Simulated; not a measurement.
**Cu2As: the band gap up the ladder of functionals**

Aim: see whether the known phase of Cu2As (P4/nmm) with 6 atoms a cell has a gap and how its size depends on the level of theory: PBE, r2SCAN.

The runs shown are made with an electronic-structure code. PAW datasets, plane waves. (Simulation; spin polarisation is off.)

## Step 1: The system as given

The cell was relaxed beforehand with r2SCAN.

It is tetragonal, P4/nmm (No. 129); a = 3.803 Å, c = 5.809 Å in the conventional setting, 14.00 Å³ an atom. Around Cu lie 4 As at 2.52 Å and 8 Cu at 2.58–2.69 Å; around Cu lie 5 As at 2.41–2.69 Å and 4 Cu at 2.58 Å; around As lie 9 Cu at 2.41–2.69 Å.

The structure in full:

```cif
data_structure
_symmetry_space_group_name_H-M 'P 1'
_symmetry_Int_Tables_number 1
_cell_length_a 3.8026
_cell_length_b 3.8026
_cell_length_c 5.8087
_cell_angle_alpha 90.000
_cell_angle_beta 90.000
_cell_angle_gamma 90.000
_cell_volume 83.99
loop_
_atom_site_label
_atom_site_type_symbol
_atom_site_fract_x
_atom_site_fract_y
_atom_site_fract_z
_atom_site_occupancy
Cu1 Cu 0.00000 0.00000 0.00000 1
Cu2 Cu 0.50000 0.50000 0.00000 1
Cu3 Cu 0.00000 0.50000 0.29971 1
Cu4 Cu 0.50000 0.00000 0.70029 1
As1 As 0.00000 0.50000 0.71539 1
As2 As 0.50000 0.00000 0.28461 1
```

## Step 2: PBE bands along the symmetry lines

input.yaml

```yaml
crystal:
  lattice:
    - [3.8025982029, 0.0, 0.0]
    - [0.0, 3.8025982029, 0.0]
    - [0.0, 0.0, 5.8086946649]
  atoms:
    - { symbol: Cu, position: [0.0, 0.0, 0.0] }
    - { symbol: Cu, position: [0.5, 0.5, 0.0] }
    - { symbol: Cu, position: [0.0, 0.5, 0.299712193] }
    - { symbol: Cu, position: [0.5, 0.0, 0.700287807] }
    - { symbol: As, position: [0.0, 0.5, 0.7153921098] }
    - { symbol: As, position: [0.5, 0.0, 0.2846078902] }
kpoints:
  mp_grid: { grid: [6, 6, 4] }
  band_path:
    path:
      - [[0.0, 0.0, 0.0], [-1.890137906666e-51, 0.5, 0.0], [0.5, 0.5, 0.0], [0.0, 0.0, 0.0], [0.0, 0.0, 0.5], [-1.890137906666e-51, 0.5, 0.5], [0.5, 0.5, 0.5], [0.0, 0.0, 0.5]]
      - [[-1.890137906666e-51, 0.5, 0.0], [-1.890137906666e-51, 0.5, 0.5]]
      - [[0.5, 0.5, 0.0], [0.5, 0.5, 0.5]]
    npoints: 10
hamiltonian:
  xc: pbe
scf:
  occupations: { method: fermi_dirac, width: 0.02 }
  n_extra_bands: 5
output:
  forces: true
  stress: true
  eigenvalues: true
```

Command:

```
$ dft run input.yaml --threads 2 --pin off --max-ram 20275MiB --backend cpu --events-out ev --progress --plain --runs-dir out
```

Output:

```text
scf.n_extra_bands = 5 over 53 filled bands (N_el = 106.0): the run solves 58 bands
Engine: dft, x86_64-unknown-linux-gnu
Pseudopotentials: kind: paw
Pseudopotential: Cu, paw, valence charge 19, recommended cutoff 420 eV (normal), Cu.paw
Pseudopotential: As, paw, valence charge 15, recommended cutoff 420 eV (normal), As.paw
Functional definition: PBE
  parameter kappa = 0.804
  parameter beta = 0.06672455060314922
  exchange = pbe_x(kappa = kappa, mu = beta*pi^2/3)
  correlation = pbe_c(beta = beta)
Crystal: 6 atoms, lattice volume = 83.992 Å³
Basis set: ecut = 420 eV, 1611 PW (Γ), exchange–correlation on 54×54×80 points (8 copies of the dense FFT grid, shifted against one another)
Bands: 58, of which v1, the nominal top of the filled ones, is band 53 counted from 1 (52 counted from 0)
Symmetry: 16 space group operations
Space group: P4/nmm (ITA 129), of the structure as read, at distance tolerance 4.4e-5 Å
k-points: 30 of 144
Non-local potential: Cu, projectors of the file, l = 0: 3, l = 1: 2, l = 2: 3, l = 3: 1
Non-local potential: As, projectors of the file, l = 0: 2, l = 1: 2, l = 2: 3, l = 3: 1
PAW form: soft (Blöchl's): semilocal exchange-correlation on the pseudo side does not see the compensation charge
PAW one-centre angular grid: Cu, 590 points (default); XC on 64 Gauss nodes
PAW one-centre angular grid: As, 590 points (default); XC on 64 Gauss nodes
Initial density: superposition of atomic densities (neutral atoms: chi_scale 0, normalization atom), corrected by the library's trained network
Initial wavefunctions: pseudopotential atomic-orbital guess
Functional: x = pbe(κ = 0.804, μ = 0.2195149727645171), c = pbe(β = 0.06672455060314922)
SCF iter   1: F=—  HF=-36212.779506 eV  |F-HF|=—  |Δ(HF+E_count)|=         —  Δρ=3.29e-3  dr2=6.03e-3  ethr=1.77e-3  ⟨swp⟩=5.1  Hψ=5593  notcnv=0
preconditioner: auto → LDOS  [insulator: Δε(μ)=0.048 eV  Ē_g=6.936 eV  σ=0.020 eV  W_gap=0.52  n_scr=36 (ndim 8)  ℏωp=29.8 eV  f_vac=0.012  D(μ)=2.78/eV (n_scr^D=20)  ε∞_Penn≈19.4  β→1.0]
SCF iter   2: F=—  HF=-36212.778578 eV  |F-HF|=—  |Δ(HF+E_count)|=   9.28e-4  Δρ=1.68e-3  dr2=2.99e-3  ethr=5.69e-6  ⟨swp⟩=2.0  Hψ=3589  notcnv=0  defer=15
SCF iter   3: F=—  HF=-36212.777959 eV  |F-HF|=—  |Δ(HF+E_count)|=   6.19e-4  Δρ=1.52e-3  dr2=1.29e-3  ethr=2.82e-6  ⟨swp⟩=2.0  Hψ=3150  notcnv=0  defer=15
SCF iter   4: F=—  HF=-36212.777715 eV  |F-HF|=—  |Δ(HF+E_count)|=   2.44e-4  Δρ=3.96e-4  dr2=1.35e-4  ethr=1.22e-6  ⟨swp⟩=2.0  Hψ=2188  notcnv=0  defer=15
SCF iter   5: F=—  HF=-36212.777697 eV  |F-HF|=—  |Δ(HF+E_count)|=   1.82e-5  Δρ=2.01e-4  dr2=2.52e-5  ethr=1.27e-7  ⟨swp⟩=2.0  Hψ=2427  notcnv=0  defer=15
SCF iter   6: F=—  HF=-36212.777661 eV  |F-HF|=—  |Δ(HF+E_count)|=   3.66e-5  Δρ=3.22e-5  dr2=5.87e-7  ethr=2.38e-8  ⟨swp⟩=2.0  Hψ=2196  notcnv=0  defer=15
SCF iter   7: F=—  HF=-36212.777661 eV  |F-HF|=—  |Δ(HF+E_count)|=   8.26e-8  Δρ=2.23e-5  dr2=2.30e-7  ethr=9.43e-11  ⟨swp⟩=6.1  Hψ=7509  notcnv=0
SCF iter   8: F=-36212.777661 eV  HF=-36212.777661 eV  |F-HF|=5.78e-9  |Δ(HF+E_count)|=   5.02e-8  Δρ=3.63e-6  dr2=9.76e-9  ethr=9.43e-11  ⟨swp⟩=4.0  Hψ=6371  notcnv=0
SCF 1 converged in 8 iterations: F = -36212.777661 eV  dr2 = 9.76e-9
NSCF: frozen V_eff on 93 k-points
SCF converged after 8 iterations
Free energy (F): -36212.777661 eV
Harris-Foulkes:  -36212.777661 eV  (|F-HF|=5.78e-9)
Internal energy: -36212.774021 eV  (E = F + TS)
E sigma→0 (E₀):  -36212.775841 eV
Entropy (-TS):   -0.003640 eV (-0.607 meV/atom)
Fermi energy:    15.270291 eV
--- Per-component energies (eV) ---
  E_band       = -1903.622380
  E_kinetic    = 1407.567290
  E_local      = -21039.466963  (includes V_loc(G=0)·N_el)
  E_nonlocal   = 232.139337
  E_hartree    = 9740.518335
  E_xc         = -516.723458
  E_vxc        = -621.110855  (∫ρ·V_xc dr)
  E_paw        = -10333.213366  (= ΣΔE_a)
  E_vpaw       = -1363.778335  (= ΣTr[D̂ρ^β])
  E_aug_tail   = 0.001042  (compensation charges beyond the density's cutoff)
  E_ewald      = -15703.596239
  E_smearing   = -0.003640  (= −TS)
  E_closure    = 0.000000  (closes the sum)
  Σ components = -36212.777661   (vs F -36212.777661, Δ=0.00e0)
--- Forces (eV/Å), atoms counted from 1 ---
  atom   1  Cu     0.00000000     0.00000000     0.00000000
  atom   2  Cu     0.00000000     0.00000000     0.00000000
  atom   3  Cu     0.00000000     0.00000000     0.04942760
  atom   4  Cu     0.00000000     0.00000000    -0.04942760
  atom   5  As     0.00000000     0.00000000    -0.22323709
  atom   6  As     0.00000000     0.00000000     0.22323709
  max |Σ_I F_I| component: 0.00e0 eV/Å
--- Stress (GPa, compression-positive) ---
        3.930926       0.000000       0.000000
        0.000000       3.930926       0.000000
        0.000000       0.000000       4.341686
  P = ⅓ Tr σ = 4.0678 GPa (40.678 kbar)
--- Band table (eV; the first three rows and the last of 30) ---
  k-point 0: bands = ["-97.8966", "-97.8922", "-97.3699", "-97.3699", "-55.3130", "-55.3067", "-55.2664", "-55.2664", "-55.2378", "-55.2378", "-54.7962", "-54.7948", "-54.7368", "-54.7368", "-54.7367", "-54.7367", "-20.6540", "-20.6527", "-20.6524", "-20.6510", "-20.6328", "-20.6328", "-20.6302", "-20.6302", "-20.6284", "-20.6273", "1.8401", "3.8412", "8.3116", "10.3144", "10.5125", "10.5125", "10.9250", "11.1698", "11.3711", "11.7037", "11.7037", "12.0633", "12.1278", "12.1525", "12.1525", "12.4589", "12.4943", "12.6174", "12.7499", "12.8775", "12.8891", "12.8891", "12.9332", "12.9332", "12.9898", "14.4887", "16.0652", "16.2578", "16.2578", "17.7688", "19.2379", "20.7305"]
  k-point 1: bands = ["-97.8967", "-97.8923", "-97.3699", "-97.3699", "-55.3130", "-55.3067", "-55.2664", "-55.2664", "-55.2378", "-55.2378", "-54.7960", "-54.7950", "-54.7369", "-54.7369", "-54.7365", "-54.7365", "-20.6538", "-20.6529", "-20.6524", "-20.6511", "-20.6327", "-20.6327", "-20.6303", "-20.6303", "-20.6284", "-20.6273", "2.0592", "3.4348", "8.6019", "10.0583", "10.5184", "10.5184", "10.9314", "11.2456", "11.6729", "11.7920", "11.7920", "12.0113", "12.0113", "12.0196", "12.0605", "12.3713", "12.4456", "12.4456", "12.5750", "12.6049", "12.8334", "12.9159", "12.9898", "13.6717", "13.6717", "14.2345", "15.8169", "15.8169", "16.5084", "18.2572", "19.3666", "20.4047"]
  k-point 2: bands = ["-97.8966", "-97.8923", "-97.3699", "-97.3699", "-55.3130", "-55.3067", "-55.2664", "-55.2664", "-55.2378", "-55.2378", "-54.7957", "-54.7954", "-54.7370", "-54.7370", "-54.7364", "-54.7364", "-20.6536", "-20.6531", "-20.6523", "-20.6512", "-20.6326", "-20.6326", "-20.6304", "-20.6304", "-20.6283", "-20.6273", "2.6543", "2.6725", "9.1814", "9.4256", "10.5252", "10.5252", "10.9380", "11.3469", "11.8540", "11.8540", "11.8885", "11.9232", "11.9912", "11.9912", "12.1220", "12.1997", "12.1997", "12.3263", "12.5974", "12.6130", "12.9466", "12.9898", "13.2467", "13.8515", "14.3609", "14.3609", "15.1513", "15.1513", "17.2042", "17.9665", "19.5888", "19.6439"]
  k-point 29: bands = ["-97.8944", "-97.8944", "-97.3699", "-97.3699", "-55.3101", "-55.3101", "-55.2697", "-55.2697", "-55.2352", "-55.2352", "-54.7951", "-54.7951", "-54.7371", "-54.7371", "-54.7368", "-54.7368", "-20.6531", "-20.6531", "-20.6495", "-20.6495", "-20.6333", "-20.6333", "-20.6309", "-20.6309", "-20.6263", "-20.6263", "4.1475", "4.1475", "9.0523", "9.0523", "10.2573", "10.2573", "10.3697", "10.3697", "11.1582", "11.1582", "11.4688", "11.4688", "11.8260", "11.8260", "12.0189", "12.0189", "12.3930", "12.3930", "12.7139", "12.7139", "12.8231", "12.8231", "12.9025", "12.9025", "13.0570", "13.0570", "13.6139", "13.6139", "18.6279", "18.6279", "19.8810", "19.8810"]
```

Wall time 6.9 s (2 threads of AMD EPYC 7R13 (Zen 3), shared host); peak memory 0.51 GiB.

Band energies at the special points (eV, zero at the top of v, the last band that the electrons fill by count):

```
point    v−1      v      c    c+1
    Γ  -2.15  -0.58  -0.38  -0.38
    X  -2.88  -0.43  -0.43   1.92
    M  -3.39  -3.27  -3.27  -1.17
    Z  -2.28  -1.49  -1.49   0.56
    R  -0.79   0.00   0.00   0.29
    A  -3.59  -3.03  -3.03   1.99
```

Bands v and c along the path (eV from the top of v):

```
distance (1/Å)  point      v      c
          0.00      Γ  -0.58  -0.38
          0.25         -1.59  -0.20
          0.50         -1.97   0.12
          0.74         -0.79  -0.14
          0.83      X  -0.43  -0.43
          0.99         -1.17  -1.17
          1.24         -2.61  -2.61
          1.49         -3.14  -3.14
          1.65      M  -3.27  -3.27
          1.77         -3.21  -3.16
          2.12         -2.41  -2.37
          2.47         -1.32  -1.13
          2.82      Γ  -0.58  -0.38
          2.98         -0.56  -0.56
          3.15         -0.99  -0.99
          3.31         -1.44  -1.44
          3.36      Z  -1.49  -1.49
          3.53         -1.40  -1.39
          3.77         -1.12  -0.89
          4.02         -0.38  -0.19
          4.19      R   0.00   0.00
          4.27         -0.32  -0.32
          4.52         -1.39  -1.39
          4.77         -2.59  -2.59
          5.01      A  -3.03  -3.03
          5.36         -2.34  -1.67
          5.71         -2.14  -0.27
          6.07         -1.58  -1.31
          6.18      Z  -1.49  -1.49
          6.18      X  -0.43  -0.43
          6.24         -0.42  -0.42
          6.40         -0.30  -0.30
          6.56         -0.10  -0.10
          6.72      R   0.00   0.00
          6.72      M  -3.27  -3.27
          6.83         -3.20  -3.20
          6.99         -3.09  -3.09
          7.16         -3.04  -3.04
          7.26      A  -3.03  -3.03
```

At the PBE level the bands overlap by 3.27 eV: a metal.

## Step 3: Single point with r2SCAN

After the self-consistent run the levels are solved at the k-points that the input lists.

input.yaml: that of step 2 with these lines changed.

```diff
@@ -16,8 +16,11 @@
     path:
-      - [[0.0, 0.0, 0.0], [-1.890137906666e-51, 0.5, 0.0], [0.5, 0.5, 0.0], [0.0, 0.0, 0.0], [0.0, 0.0, 0.5], [-1.890137906666e-51, 0.5, 0.5], [0.5, 0.5, 0.5], [0.0, 0.0, 0.5]]
-      - [[-1.890137906666e-51, 0.5, 0.0], [-1.890137906666e-51, 0.5, 0.5]]
-      - [[0.5, 0.5, 0.0], [0.5, 0.5, 0.5]]
-    npoints: 10
+      - [0.0, 0.0, 0.0]
+      - [0.0, 0.5, 0.0]
+      - [0.5, 0.5, 0.0]
+      - [0.0, 0.0, 0.5]
+      - [0.0, 0.5, 0.5]
+      - [0.5, 0.5, 0.5]
+    npoints: 1
 hamiltonian:
-  xc: pbe
+  xc: r2scan
 scf:
@@ -29 +32,5 @@
   eigenvalues: true
+  write_density: true
+  write_potential: true
+  elf: true
+  volumetric_format: npy
```

Command:

```
$ dft run input.yaml --threads 2 --pin off --max-ram 20275MiB --backend cpu --events-out ev --progress --plain --runs-dir out
```

Output (excerpt; [...] marks lines left out):

```text
scf.n_extra_bands = 5 over 53 filled bands (N_el = 106.0): the run solves 58 bands
[...]
[... 1 set-up line as earlier in the session ...]
Pseudopotential: Cu, paw, valence charge 19, recommended cutoff 500 eV (meta_gga), Cu.paw
Pseudopotential: As, paw, valence charge 15, recommended cutoff 500 eV (meta_gga), As.paw
Functional definition: r2SCAN
[...]
Crystal: 6 atoms, lattice volume = 83.992 Å³
Basis set: ecut = 500 eV, 2165 PW (Γ), exchange–correlation on 120×120×180 points (64 copies of the dense FFT grid, shifted against one another)
Bands: 58, of which v1, the nominal top of the filled ones, is band 53 counted from 1 (52 counted from 0)
[... 2 set-up lines as earlier in the session ...]
k-points: 30 of 144
[...]
NSCF: frozen V_eff on 6 k-points
SCF converged after 9 iterations
Free energy (F): -36254.026006 eV
[...]
E sigma→0 (E₀):  -36254.024607 eV
Entropy (-TS):   -0.002798 eV (-0.466 meV/atom)
Fermi energy:    15.079398 eV
[...]
--- Forces (eV/Å), atoms counted from 1 ---
  atom   1  Cu     0.00000000     0.00000000     0.00000000
  atom   2  Cu     0.00000000     0.00000000    -0.00000000
  atom   3  Cu     0.00000000     0.00000000     0.00291547
  atom   4  Cu     0.00000000     0.00000000    -0.00291547
  atom   5  As     0.00000000     0.00000000    -0.00246294
  atom   6  As     0.00000000     0.00000000     0.00246294
[...]
--- Stress (GPa, compression-positive) ---
        0.014286       0.000000       0.000000
        0.000000       0.014286       0.000000
        0.000000       0.000000       0.014588
  P = ⅓ Tr σ = 0.0144 GPa (0.144 kbar)
--- Band table (eV; the first three rows and the last of 30) ---
[...]
```

It took 10 s on 2 threads of AMD EPYC 7R13 (Zen 3), shared host; peak memory 0.65 GiB.

Levels at the named points, in eV from the top of band v (v: the last filled band by count, c: the next):

```
point    v−1      v      c    c+1
    Γ  -2.07  -0.40  -0.40  -0.15
    X  -2.92  -0.43  -0.43   2.30
    M  -3.48  -3.33  -3.33  -0.99
    Z  -2.34  -1.52  -1.52   0.87
    R  -0.81   0.00   0.00   0.63
    A  -3.61  -3.10  -3.10   2.16
```

With r2SCAN the last filled band overlaps the next by 3.33 eV, so there is no gap.

Density in a lattice plane of the grid's cell (edges 3.80 and 5.81 Å, at 0.000 of the third edge), which holds Cu and As.

Ten even steps from '0' (0.05 e/Å³) to '9' (70.44 e/Å³):
```
4200000000000002
0000000000000000
0000000000000000
0000000000000000
0000000242000000
0000001595100000
0000000242000000
0000000000000000
0000000000000000
0000000000000000
0000000000000000
0000000000000000
0000000111000000
0000001343100000
0000000232000000
0000000000000000
0000000000000000
0000000000000000
4200000000000002
9510000000000015
```
Columns run along the first of these edges and rows up along the second, over one cell in 16 and 20 even steps from the bottom left corner. Atoms in the plane (fractional): Cu at (0.00, 0.00), Cu at (0.50, 0.70), As at (0.50, 0.28).

ELF in the same plane.

Ten even steps from ' ' (0.03) to '@' (0.93):
```
##++--......................--++
::::......::..........::......::
................................
..............::::::............
............--++##++--..........
..........::==%%@@%%==::........
    ........--++##++--........  
      ........::::::........    
      ......................    
      ..::--==========--::..    
    ..::++**##########**++::..  
    ..==****####**####****==..  
  ..::++****++--::--++****++::..
....--++**++--..--..--++**++--..
..::--++**++--..::..--++**++--::
....::==****++------++****==::..
......::==++**++++++**++==::....
::::....::==++++++++++==::....::
##++--....::----------::....--++
@@%%==::......::::::......::==%%
```
Columns run along the first of these edges and rows up along the second, over one cell in 16 and 20 even steps from the bottom left corner. Atoms in the plane (fractional): Cu at (0.00, 0.00), Cu at (0.50, 0.70), As at (0.50, 0.28).

Both are smooth fields of the valence electrons: close to the nuclei they are not physical.

Outside the cores ELF peaks at 0.74 on the As–Cu line, 0.9 Å from As.

## Step 4: The ladder

| level | gap (eV) | kind | from PBE (eV) |
| --- | --- | --- | --- |
| PBE | -3.27 | overlap | 0 |
| r2SCAN | -3.33 | overlap | -0.06 |

What this shows: No level opens a gap.
